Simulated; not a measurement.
# HfTaN2 (R-3m): equation of state

How stiff is HfTaN2 in PBEsol, and what volume does it want? The cell is scaled to several volumes.

Program: an electronic-structure code. These are calculated values, not measurements. Logs are shortened: lines on timing, memory, paths and dates and some standing lists are left out, and cuts for length are marked.

**1. The structure**

Symmetry: R-3m, No. 166, trigonal system. Conventional cell: a = 3.173 Å, b = 3.173 Å, c = 15.403 Å, α = 90.00°, β = 90.00°, γ = 120.00°. Around Ta (site symmetry -3m) lie 6 N at 2.24 Å. Hf (site symmetry -3m) has 6 N at 2.23 Å as nearest neighbours. N (site symmetry 3m) is surrounded by 3 Hf at 2.23 Å and 3 Ta at 2.24 Å.

The cell comes from a database or a generator and needn't be the stable form of this composition.

**2. Single point, PBEsol, 10.52 Å³/atom (volume scaled by 0.94)**

The input, input.yaml:

```yaml
crystal:
  lattice:
    - [1.5539331046, 0.8971636963, 5.0295762245]
    - [-1.5539331046, 0.8971636963, 5.0295762245]
    - [0.0, -1.7943273925, 5.0295762245]
  atoms:
    - { symbol: Ta, position: [0.5, 0.5, 0.5] }
    - { symbol: Hf, position: [0.0, 0.0, 0.0] }
    - { symbol: "N", position: [0.749702, 0.749702, 0.749702] }
    - { symbol: "N", position: [0.250298, 0.250298, 0.250298] }
hamiltonian:
  xc: pbesol
  pseudopotentials: { kind: paw }
kpoints:
  mp_grid: { grid: [10, 10, 10] }
scf:
  occupations: { method: fermi_dirac, width: 0.05 }
output:
  forces: true
  stress: true
  eigenvalues: true
```

Potentials or basis: built-in PAW.

The run is started by

```
dft run input.yaml --threads 2 --pin off --max-ram 5632MiB --backend cpu --events-out ev --progress --plain --runs-dir out
```

What it wrote:

```text
Warning: RAYON_NUM_THREADS=2 ignored (pool sized by the plan → 2); use --threads N
basis.fft_grid_basis auto: the FFT boxes are laid along the combinations [[1, 0, -1], [0, 1, -1], [0, 0, 1]] of the cell's own vectors, 3.108, 3.108 and 5.340 Å long. The dense box has 24×24×36 points. Along the cell's own vectors, as sized, it would have 36×36×36, 2.25 times as many. Of the 12 symmetry operations that the crystal satisfies within crystal.symmetry.tolerance (time reversal apart; of a slab, those that keep its plane) the dense box along the cell's own vectors carries 12, and the one as laid loses 8 of those. basis.fft_grid_basis: typed keeps the cell's own vectors: state it where this run's energies or levels are differenced outside the engine with another run's, or held beside a run that keeps those vectors.
Engine: dft, aarch64-unknown-linux-gnu
Pseudopotentials: kind: paw
Pseudopotential: Ta, paw, valence charge 13, recommended cutoff 420 eV (normal), Ta.paw
Pseudopotential: Hf, paw, valence charge 26, recommended cutoff 420 eV (normal), Hf.paw
Pseudopotential: N, paw, valence charge 5, recommended cutoff 420 eV (normal), N.paw
Functional definition: PBEsol
  exchange = pbesol_x
  correlation = pbesol_c
Crystal: 4 atoms, lattice volume = 42.071 Å³
Basis set: ecut = 420 eV, 821 PW (Γ), FFT grids on a1−a3, a2−a3, a3, exchange–correlation on 48×48×72 points (8 copies of the dense FFT grid, shifted against one another)
Bands: 30, of which v1, the nominal top of the filled ones, is band 25 counted from 1 (24 counted from 0)
Symmetry: 12 space group operations
Space group: R-3m (ITA 166), of the structure as read, at distance tolerance 3.5e-5 Å
k-points: 116 of 1000
Non-local potential: Ta, projectors of the file, l = 0: 3, l = 1: 2, l = 2: 2, l = 3: 1
Non-local potential: Hf, projectors of the file, l = 0: 3, l = 1: 2, l = 2: 2, l = 3: 3
Non-local potential: N, projectors of the file, l = 0: 2, l = 1: 2, l = 2: 1
PAW form: soft (Blöchl's): semilocal exchange-correlation on the pseudo side does not see the compensation charge
PAW frozen core: Ta, regenerated for the run's functional, and the local potential with it (the file was generated under x = pbe(κ = 0.804, μ = 0.2195149727645171), c = pbe(β = 0.06672455060314922))
PAW frozen core: Hf, regenerated for the run's functional, and the local potential with it (the file was generated under x = pbe(κ = 0.804, μ = 0.2195149727645171), c = pbe(β = 0.06672455060314922))
PAW frozen core: N, regenerated for the run's functional, and the local potential with it (the file was generated under x = pbe(κ = 0.804, μ = 0.2195149727645171), c = pbe(β = 0.06672455060314922))
PAW one-centre angular grid: Ta, 590 points (default); XC on 64 Gauss nodes
PAW one-centre angular grid: Hf, 590 points (default); XC on 64 Gauss nodes
PAW one-centre angular grid: N, 110 points (default); XC on 64 Gauss nodes
Initial density: superposition of atomic densities (neutral atoms: chi_scale 0, normalization atom), corrected by the library's trained network
Initial wavefunctions: pseudopotential atomic-orbital guess
Functional: x = pbesol(κ = 0.804, μ = 0.12345679012345678), c = pbesol(β = 0.046)
SCF iter   1: F=—  HF=-26167.346476 eV  |F-HF|=—  |Δ(HF+E_count)|=         —  Δρ=1.45e-2  dr2=1.04e-1  ethr=1.77e-3  ⟨swp⟩=5.9  Hψ=14882  notcnv=0
preconditioner: auto → Kerker (q_TF=auto, 2.799 Å⁻¹)  [metal: Δε(μ)=0.005 eV  Ē_g=18.926 eV  σ=0.050 eV  W_gap=0.03  n_scr=16 (ndim 8)  ℏωp=38.4 eV  f_vac=0.000  D(μ)=1.53/eV (n_scr^D=16)]
SCF iter   2: F=—  HF=-26167.324596 eV  |F-HF|=—  |Δ(HF+E_count)|=   2.19e-2  Δρ=2.94e-3  dr2=3.47e-3  ethr=2.13e-4  ⟨swp⟩=2.0  Hψ=5113  notcnv=0  defer=67
SCF iter   3: F=—  HF=-26167.323823 eV  |F-HF|=—  |Δ(HF+E_count)|=   7.73e-4  Δρ=1.25e-3  dr2=4.67e-4  ethr=7.08e-6  ⟨swp⟩=2.2  Hψ=4537  notcnv=0  defer=67
SCF iter   4: F=—  HF=-26167.323777 eV  |F-HF|=—  |Δ(HF+E_count)|=   4.59e-5  Δρ=4.12e-4  dr2=6.34e-5  ethr=9.53e-7  ⟨swp⟩=2.0  Hψ=5945  notcnv=0  defer=67
SCF iter   5: F=—  HF=-26167.323723 eV  |F-HF|=—  |Δ(HF+E_count)|=   5.39e-5  Δρ=1.60e-4  dr2=1.47e-5  ethr=1.29e-7  ⟨swp⟩=2.0  Hψ=5738  notcnv=0  defer=67
SCF iter   6: F=—  HF=-26167.323749 eV  |F-HF|=—  |Δ(HF+E_count)|=   2.58e-5  Δρ=6.07e-5  dr2=1.58e-6  ethr=3.00e-8  ⟨swp⟩=2.0  Hψ=6155  notcnv=0  defer=67
SCF iter   7: F=-26167.323749 eV  HF=-26167.323749 eV  |F-HF|=3.40e-8  |Δ(HF+E_count)|=   3.90e-7  Δρ=8.20e-6  dr2=3.83e-8  ethr=2.04e-10  ⟨swp⟩=5.4  Hψ=15793  notcnv=0
SCF 1 converged in 7 iterations: F = -26167.323749 eV  dr2 = 3.83e-8
SCF converged after 7 iterations
Free energy (F): -26167.323749 eV
Harris-Foulkes:  -26167.323749 eV  (|F-HF|=3.40e-8)
Internal energy: -26167.312073 eV  (E = F + TS)
E sigma→0 (E₀):  -26167.317911 eV
Entropy (-TS):   -0.011676 eV (-2.919 meV/atom)
Fermi energy:    23.870800 eV
--- Per-component energies (eV) ---
  E_band       = 179.908075
  E_kinetic    = 1065.206829
  E_local      = -5791.437957  (includes V_loc(G=0)·N_el)
  E_nonlocal   = -1128.543804
  E_hartree    = 2700.644393
  E_xc         = -639.462109
  E_vxc        = -629.554331  (∫ρ·V_xc dr)
  E_paw        = -15326.750510  (= ΣΔE_a)
  E_vpaw       = 1262.951074  (= ΣTr[D̂ρ^β])
  E_aug_tail   = 0.000321  (compensation charges beyond the density's cutoff)
  E_ewald      = -7048.490172
  E_core_change = 1.520936  (= ΣΔE_core)
  E_smearing   = -0.011676  (= −TS)
  E_closure    = -0.000000  (closes the sum)
  Σ components = -26167.323749   (vs F -26167.323749, Δ=0.00e0)
--- Forces (eV/Å), atoms counted from 1 ---
  atom   1  Ta     0.00000000    -0.00000000    -0.00000000
  atom   2  Hf    -0.00000000     0.00000000    -0.00000000
  atom   3  N      0.00000000     0.00000000     0.32878199
  atom   4  N     -0.00000000    -0.00000000    -0.32878199
  max |Σ_I F_I| component: 2.31e-18 eV/Å
--- Stress (GPa, compression-positive) ---
       12.210357       0.000000       0.000000
        0.000000      12.210357       0.000000
        0.000000       0.000000      12.888100
  P = ⅓ Tr σ = 12.4363 GPa (124.363 kbar)
--- Band table (eV; the first three rows and the last of 116) ---
  k-point 0: bands = ["-45.1530", "-38.7375", "-11.9409", "-11.5032", "-11.5032", "-7.7468", "-7.1907", "-7.1907", "5.4620", "8.5901", "11.3610", "11.3610", "11.3850", "11.4349", "11.4349", "11.4685", "11.4886", "13.9287", "16.6520", "16.6520", "20.4920", "20.4920", "20.5436", "22.4406", "22.4406", "22.6147", "24.9247", "24.9247", "26.0422", "26.9008"]
  k-point 1: bands = ["-45.1493", "-38.7318", "-11.9225", "-11.5695", "-11.5175", "-7.7350", "-7.2933", "-7.2114", "5.6981", "8.4144", "11.3596", "11.3663", "11.3900", "11.4271", "11.4335", "11.4536", "11.4786", "14.2415", "16.7779", "16.8625", "19.2855", "20.0082", "20.0247", "22.3649", "23.0603", "23.1721", "25.2477", "25.7852", "26.1939", "26.6432"]
  k-point 2: bands = ["-45.1396", "-38.7166", "-11.8743", "-11.7392", "-11.5546", "-7.7040", "-7.5512", "-7.2652", "6.3009", "8.0411", "11.3631", "11.3798", "11.4023", "11.4090", "11.4295", "11.4389", "11.4551", "14.9707", "17.0950", "17.2929", "17.4723", "19.0996", "19.2950", "22.1000", "24.2328", "24.3170", "25.2060", "26.1050", "26.3580", "26.7999"]
  k-point 115: bands = ["-45.1529", "-38.7380", "-11.8873", "-11.5028", "-11.5028", "-7.8615", "-7.1921", "-7.1921", "6.8845", "6.8849", "11.3162", "11.3520", "11.3520", "11.3859", "11.4321", "11.4321", "11.4886", "16.7071", "16.8150", "17.8954", "17.8954", "18.1364", "18.1364", "23.4337", "23.7404", "23.7404", "24.2439", "25.0611", "25.0611", "28.2589"]
```

Run time: 4.4 s. Hardware: 2 threads of Arm Neoverse V2, shared host; peak memory 0.42 GiB.

Results:

```yaml
Free_energy: -26167.3237 eV
Pressure: 12.4 GPa
Largest_force: 0.329 eV/Å
Band_gap_on_the_k_mesh: none (metal or under the smearing width)
```

Caveat: the pressure holds a Pulay correction of +0.6 GPa for the finite cutoff; the PAW data sets come from PBE, with cores solved anew for the run's functional, which leaves a small shift of forces and pressure.

**3. Single point, PBEsol, 10.74 Å³/atom (volume scaled by 0.96)**

input.yaml: that of step 2 with these lines changed.

```diff
@@ -2,5 +2,5 @@
   lattice:
-    - [1.5539331046, 0.8971636963, 5.0295762245]
-    - [-1.5539331046, 0.8971636963, 5.0295762245]
-    - [0.0, -1.7943273925, 5.0295762245]
+    - [1.564876656, 0.9034819587, 5.0649969424]
+    - [-1.564876656, 0.9034819587, 5.0649969424]
+    - [0.0, -1.8069639172, 5.0649969424]
   atoms:
@@ -21 +21,5 @@
   eigenvalues: true
+  write_density: true
+  write_potential: true
+  elf: true
+  volumetric_format: npy
```

Potentials or basis: built-in PAW.

The run is started by

```
dft run input.yaml --threads 2 --pin off --max-ram 5632MiB --backend cpu --events-out ev --progress --plain --runs-dir out
```

It took 5.8 s on 2 threads of Arm Neoverse V2, shared host; peak memory 0.43 GiB.

It converged, with:

* Free energy: -26167.3720 eV
* Pressure: 4.9 GPa
* Largest force: 0.304 eV/Å
* Band gap on the k mesh: none (metal or under the smearing width)

Caveat: the pressure holds a Pulay correction of +0.6 GPa for the finite cutoff; the PAW data sets come from PBE, with cores solved anew for the run's functional, which leaves a small shift of forces and pressure.

**4. Single point, PBEsol, 10.97 Å³/atom (volume scaled by 0.98)**

input.yaml: that of step 3 with these lines changed.

```diff
@@ -2,5 +2,5 @@
   lattice:
-    - [1.564876656, 0.9034819587, 5.0649969424]
-    - [-1.564876656, 0.9034819587, 5.0649969424]
-    - [0.0, -1.8069639172, 5.0649969424]
+    - [1.5756692499, 0.9097130656, 5.0999290597]
+    - [-1.5756692499, 0.9097130656, 5.0999290597]
+    - [0.0, -1.8194261312, 5.0999290597]
   atoms:
```

The run is started by

```
dft run input.yaml --threads 2 --pin off --max-ram 5632MiB --backend cpu --events-out ev --progress --plain --runs-dir out
```

Wall time 6 s (2 threads of Arm Neoverse V2, shared host); peak memory 0.43 GiB.

Results (log left out):

| Item | Value |
| --- | --- |
| Free energy | -26167.3806 eV |
| Pressure | -1.8 GPa |
| Largest force | 0.281 eV/Å |
| Band gap on the k mesh | none (metal or under the smearing width) |

Caveat: the pressure holds a Pulay correction of +0.5 GPa for the finite cutoff; the PAW data sets come from PBE, with cores solved anew for the run's functional, which leaves a small shift of forces and pressure.

**5. Single point, PBEsol, 11.19 Å³/atom**

input.yaml: that of step 4 with these lines changed.

```diff
@@ -2,5 +2,5 @@
   lattice:
-    - [1.5756692499, 0.9097130656, 5.0999290597]
-    - [-1.5756692499, 0.9097130656, 5.0999290597]
-    - [0.0, -1.8194261312, 5.0999290597]
+    - [1.5863159867, 0.915859962, 5.1343890851]
+    - [-1.5863159867, 0.915859962, 5.1343890851]
+    - [0.0, -1.8317199239, 5.1343890851]
   atoms:
@@ -21,5 +21 @@
   eigenvalues: true
-  write_density: true
-  write_potential: true
-  elf: true
-  volumetric_format: npy
```

The run is started by

```
dft run input.yaml --threads 2 --pin off --max-ram 5632MiB --backend cpu --events-out ev --progress --plain --runs-dir out
```

It took 4.4 s on 2 threads of Arm Neoverse V2, shared host; peak memory 0.43 GiB.

It converged, with:

```yaml
Free_energy: -26167.3536 eV
Pressure: -7.8 GPa
Largest_force: 0.257 eV/Å
Band_gap_on_the_k_mesh: none (metal or under the smearing width)
```

Caveat: the pressure holds a Pulay correction of +0.5 GPa for the finite cutoff; the PAW data sets come from PBE, with cores solved anew for the run's functional, which leaves a small shift of forces and pressure.

**6. Single point, PBEsol, 11.41 Å³/atom (volume scaled by 1.02)**

input.yaml: that of step 5 with these lines changed.

```diff
@@ -2,5 +2,5 @@
   lattice:
-    - [1.5863159867, 0.915859962, 5.1343890851]
-    - [-1.5863159867, 0.915859962, 5.1343890851]
-    - [0.0, -1.8317199239, 5.1343890851]
+    - [1.5968216968, 0.9219254365, 5.1683926528]
+    - [-1.5968216968, 0.9219254365, 5.1683926528]
+    - [0.0, -1.843850873, 5.1683926528]
   atoms:
```

Potentials or basis: built-in PAW.

The run is started by

```
dft run input.yaml --threads 2 --pin off --max-ram 5632MiB --backend cpu --events-out ev --progress --plain --runs-dir out
```

Wall time 4.7 s (2 threads of Arm Neoverse V2, shared host); peak memory 0.43 GiB.

The run converged. Its results:

* Free energy: -26167.2949 eV
* Pressure: -13.2 GPa
* Largest force: 0.235 eV/Å
* Band gap on the k mesh: none (metal or under the smearing width)

Caveat: the pressure holds a Pulay correction of +0.5 GPa for the finite cutoff; the PAW data sets come from PBE, with cores solved anew for the run's functional, which leaves a small shift of forces and pressure.

**7. Single point, PBEsol, 11.64 Å³/atom (volume scaled by 1.04)**

input.yaml: that of step 6 with these lines changed.

```diff
@@ -2,5 +2,5 @@
   lattice:
-    - [1.5968216968, 0.9219254365, 5.1683926528]
-    - [-1.5968216968, 0.9219254365, 5.1683926528]
-    - [0.0, -1.843850873, 5.1683926528]
+    - [1.6071909594, 0.9279121331, 5.2019545844]
+    - [-1.6071909594, 0.9279121331, 5.2019545844]
+    - [0.0, -1.8558242661, 5.2019545844]
   atoms:
@@ -21 +21,5 @@
   eigenvalues: true
+  write_density: true
+  write_potential: true
+  elf: true
+  volumetric_format: npy
```

The run is started by

```
dft run input.yaml --threads 2 --pin off --max-ram 5632MiB --backend cpu --events-out ev --progress --plain --runs-dir out
```

Wall time 6.5 s (2 threads of Arm Neoverse V2, shared host); peak memory 0.44 GiB.

It converged, with:

```
Free energy            : -26167.2077 eV
Pressure               : -18.0 GPa
Largest force          : 0.213 eV/Å
Band gap on the k mesh : none (metal or under the smearing width)
```

Caveat: the pressure holds a Pulay correction of +0.5 GPa for the finite cutoff; the PAW data sets come from PBE, with cores solved anew for the run's functional, which leaves a small shift of forces and pressure.

**8. Single point, PBEsol, 11.86 Å³/atom (volume scaled by 1.06)**

input.yaml: that of step 7 with these lines changed.

```diff
@@ -2,5 +2,5 @@
   lattice:
-    - [1.6071909594, 0.9279121331, 5.2019545844]
-    - [-1.6071909594, 0.9279121331, 5.2019545844]
-    - [0.0, -1.8558242661, 5.2019545844]
+    - [1.6174281205, 0.9338225608, 5.2350889465]
+    - [-1.6174281205, 0.9338225608, 5.2350889465]
+    - [0.0, -1.8676451215, 5.2350889465]
   atoms:
@@ -21,5 +21 @@
   eigenvalues: true
-  write_density: true
-  write_potential: true
-  elf: true
-  volumetric_format: npy
```

Potentials or basis: built-in PAW.

The run is started by

```
dft run input.yaml --threads 2 --pin off --max-ram 5632MiB --backend cpu --events-out ev --progress --plain --runs-dir out
```

What it wrote:

```text
Warning: RAYON_NUM_THREADS=2 ignored (pool sized by the plan → 2); use --threads N
basis.fft_grid_basis auto: the FFT boxes are laid along the combinations [[1, 0, -1], [0, 1, -1], [0, 0, 1]] of the cell's own vectors, 3.235, 3.235 and 5.558 Å long. The dense box has 24×24×40 points. Along the cell's own vectors, as sized, it would have 40×40×40, 2.78 times as many. Of the 12 symmetry operations that the crystal satisfies within crystal.symmetry.tolerance (time reversal apart; of a slab, those that keep its plane) the dense box along the cell's own vectors carries 12, and the one as laid loses 8 of those. basis.fft_grid_basis: typed keeps the cell's own vectors: state it where this run's energies or levels are differenced outside the engine with another run's, or held beside a run that keeps those vectors.
Engine: dft, aarch64-unknown-linux-gnu
Pseudopotentials: kind: paw
Pseudopotential: Ta, paw, valence charge 13, recommended cutoff 420 eV (normal), Ta.paw
Pseudopotential: Hf, paw, valence charge 26, recommended cutoff 420 eV (normal), Hf.paw
Pseudopotential: N, paw, valence charge 5, recommended cutoff 420 eV (normal), N.paw
Functional definition: PBEsol
  exchange = pbesol_x
  correlation = pbesol_c
Crystal: 4 atoms, lattice volume = 47.442 Å³
Basis set: ecut = 420 eV, 923 PW (Γ), FFT grids on a1−a3, a2−a3, a3, exchange–correlation on 48×48×80 points (8 copies of the dense FFT grid, shifted against one another)
Bands: 30, of which v1, the nominal top of the filled ones, is band 25 counted from 1 (24 counted from 0)
Symmetry: 12 space group operations
[... 41 lines left out ...]
  E_vpaw       = 1269.570640  (= ΣTr[D̂ρ^β])
  E_aug_tail   = 0.000311  (compensation charges beyond the density's cutoff)
  E_ewald      = -6771.789162
  E_core_change = 1.520936  (= ΣΔE_core)
  E_smearing   = -0.013198  (= −TS)
  E_closure    = -0.000000  (closes the sum)
  Σ components = -26167.094928   (vs F -26167.094928, Δ=0.00e0)
--- Forces (eV/Å), atoms counted from 1 ---
  atom   1  Ta     0.00000000     0.00000000    -0.00000000
  atom   2  Hf    -0.00000000     0.00000000     0.00000000
  atom   3  N     -0.00000000     0.00000000     0.19163180
  atom   4  N     -0.00000000    -0.00000000    -0.19163180
  max |Σ_I F_I| component: 2.78e-17 eV/Å
--- Stress (GPa, compression-positive) ---
      -22.443121       0.000000       0.000000
        0.000000     -22.443121       0.000000
        0.000000       0.000000     -22.004772
  P = ⅓ Tr σ = -22.2970 GPa (-222.970 kbar)
--- Band table (eV; the first three rows and the last of 116) ---
  k-point 0: bands = ["-48.2444", "-41.9340", "-14.8325", "-14.5874", "-14.5874", "-10.7834", "-10.4086", "-10.4086", "3.4543", "5.9082", "8.1283", "8.1283", "8.1408", "8.1723", "8.1723", "8.2112", "8.2180", "11.9225", "14.5500", "14.5500", "17.8533", "17.8533", "17.9010", "19.8039", "19.8039", "19.9514", "21.9208", "21.9208", "22.1226", "23.5971"]
  k-point 1: bands = ["-48.2424", "-41.9307", "-14.8225", "-14.6284", "-14.5965", "-10.7745", "-10.4726", "-10.4221", "3.6378", "5.7987", "8.1288", "8.1316", "8.1442", "8.1681", "8.1714", "8.2049", "8.2075", "12.1883", "14.6496", "14.6772", "16.7587", "17.4430", "17.4575", "19.7344", "20.3252", "20.4152", "22.1920", "22.3448", "22.9775", "23.3105"]
  k-point 2: bands = ["-48.2371", "-41.9222", "-14.7964", "-14.7340", "-14.6203", "-10.7510", "-10.6356", "-10.4571", "4.1131", "5.5602", "8.1343", "8.1402", "8.1534", "8.1576", "8.1690", "8.1897", "8.1926", "12.8271", "14.9009", "14.9288", "15.1237", "16.6371", "16.8140", "19.4958", "21.3258", "21.3672", "22.1814", "22.9136", "23.1152", "23.2001"]
  k-point 115: bands = ["-48.2444", "-41.9341", "-14.8104", "-14.5872", "-14.5872", "-10.8321", "-10.4093", "-10.4093", "4.5739", "4.5745", "8.1210", "8.1248", "8.1248", "8.1419", "8.1709", "8.1709", "8.2112", "14.3234", "14.4668", "15.6253", "15.6253", "15.8379", "15.8379", "20.5365", "20.8913", "20.8913", "21.3512", "22.1037", "22.1037", "24.7164"]
```

It took 4.6 s on 2 threads of Arm Neoverse V2, shared host; peak memory 0.43 GiB.

Results:

* Free energy: -26167.0949 eV
* Pressure: -22.3 GPa
* Largest force: 0.192 eV/Å
* Band gap on the k mesh: none (metal or under the smearing width)

Caveat: the pressure holds a Pulay correction of +0.5 GPa for the finite cutoff; the PAW data sets come from PBE, with cores solved anew for the run's functional, which leaves a small shift of forces and pressure.

**9. Equation of state, PBEsol**

Potentials or basis: built-in PAW.

This step only gathers the single runs of the series.

Results:

```
Equilibrium volume                        : 10.90 Å³/atom
Bulk modulus at fixed shape and positions : 319 GPa
Pressure derivative of the bulk modulus   : 4.4
```

Energy against volume, from the lowest point:
| volume (Å³/atom) | energy (meV/atom) |
| --- | --- |
| 10.518 | 14.20 |
| 10.742 | 2.14 |
| 10.965 | 0.00 |
| 11.189 | 6.74 |
| 11.413 | 21.41 |
| 11.637 | 43.22 |
| 11.861 | 71.41 |

Caveat: the cell was scaled at fixed shape and fractional positions, which overstates the stiffness of a crystal with free parameters, most of all of layers and chains. The run has no spin-orbit coupling, so splittings on Hf, Ta are missing.
